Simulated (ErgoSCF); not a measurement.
**SVWN5/Ahlrichs VDZ run of C8H18 (octane)**

Wanted: the response to a field of C8H18 (octane). 

The calculation is run with ErgoSCF 3.8.

3 further runs of the same task are left out: 2 that didn't finish, 1 set aside as unsound or not needed.

## (1) The structure to begin with

C8H18 has 26 atoms, charge 0, and is taken as a singlet. SMILES: `CCCCCCCC`. The coordinates come from a PBE0-D4/def2-TZVP relaxation. This is one conformer, not always the lowest.

Some bond lengths: C1–C2 1.520 Å, C2–C3 1.523 Å, C3–C4 1.522 Å, C4–C5 1.523 Å, C5–C6 1.522 Å, C6–C7 1.523 Å, C7–C8 1.520 Å, C1–H9 1.094 Å, C1–H10 1.092 Å, C1–H11 1.093 Å, C2–H12 1.095 Å, C2–H13 1.097 Å, C3–H14 1.096 Å, C3–H15 1.097 Å, C4–H16 1.096 Å, C4–H17 1.097 Å. Some angles: C1–C2–C3 114.0°, C2–C3–C4 114.1°, C3–C4–C5 114.0°, C4–C5–C6 114.0°, C5–C6–C7 114.1°, C6–C7–C8 114.0°, C1–C2–H12 109.0°, C1–C2–H13 109.5°, C3–C2–H12 108.8°, C3–C2–H13 109.1°.

## (2) The polarisability at SVWN5/Ahlrichs VDZ

The input, input.ego:

```
set_nthreads(1)
molecule_inline
C     -5.90029188     3.40358572    -1.33055616
C     -3.49353669     4.54082290    -0.24963282
C     -1.48249014     2.59572780     0.42783399
C     -0.42707810     1.16312643    -1.83190051
C      1.77086235    -0.58090181    -1.19014951
C      1.05938047    -2.77751946     0.52496592
C      3.18305468    -4.67499346     0.94542998
C      5.44316713    -3.60314080     2.35894512
H     -6.71570870     2.02295182    -0.02475541
H     -5.55673967     2.43793567    -3.12258345
H     -7.32552332     4.85678511    -1.67580913
H     -3.96388952     5.63232871     1.44450665
H     -2.70004069     5.89613448    -1.60173186
H     -2.27636409     1.26271500     1.80015311
H      0.08295898     3.55060642     1.39405096
H     -1.92733167     0.05045569    -2.72668583
H      0.19483076     2.53790219    -3.25278558
H      3.28132044     0.53611530    -0.31804091
H      2.56152376    -1.34472911    -2.94702789
H     -0.56956345    -3.75828732    -0.29971056
H      0.42821194    -2.06169120     2.36310252
H      2.43415622    -6.29259902     1.99668462
H      3.80193999    -5.41954555    -0.88665950
H      6.86083967    -5.06011964     2.71856000
H      4.86906833    -2.82230597     4.18555439
H      6.36667629    -2.09173785     1.29843082
EOF
tmpdir = "."
basis = "Ahlrichs-VDZ"
lr.max_iterations = 30
scf.max_number_of_iterations = 80
scf.use_diagonalization = 1
scf.output_mulliken_pop = 1
get_polarisability "SVWN5" all 0.04
```

Command:

```bash
$ ergo input.ego
```

Q: Predict the results. Wanted: total energy; dipole moment; mean polarisability at the frequency typed.

Computed results:

Level: SVWN5/Ahlrichs VDZ.

| quantity | value |
| --- | --- |
| total energy | -312.36447 Eh |
| dipole moment | 0.02 D |
| mean polarisability at the frequency typed | 88.7 bohr³ |

**Reading.** The measured mean polarisability is 102.8 bohr³ (NIST CCCBDB); the computed value is 14.1 bohr³ (14 %) too low.

**Sources of the measured values.**

NIST CCCBDB quotes, for the gas: mean polarisability 102.84 bohr³.

Cost: the ErgoSCF run behind this (26 atoms in its input) took 89 s of wall time on one thread of Arm Neoverse V2. The host was shared with other jobs, which can slow a run.
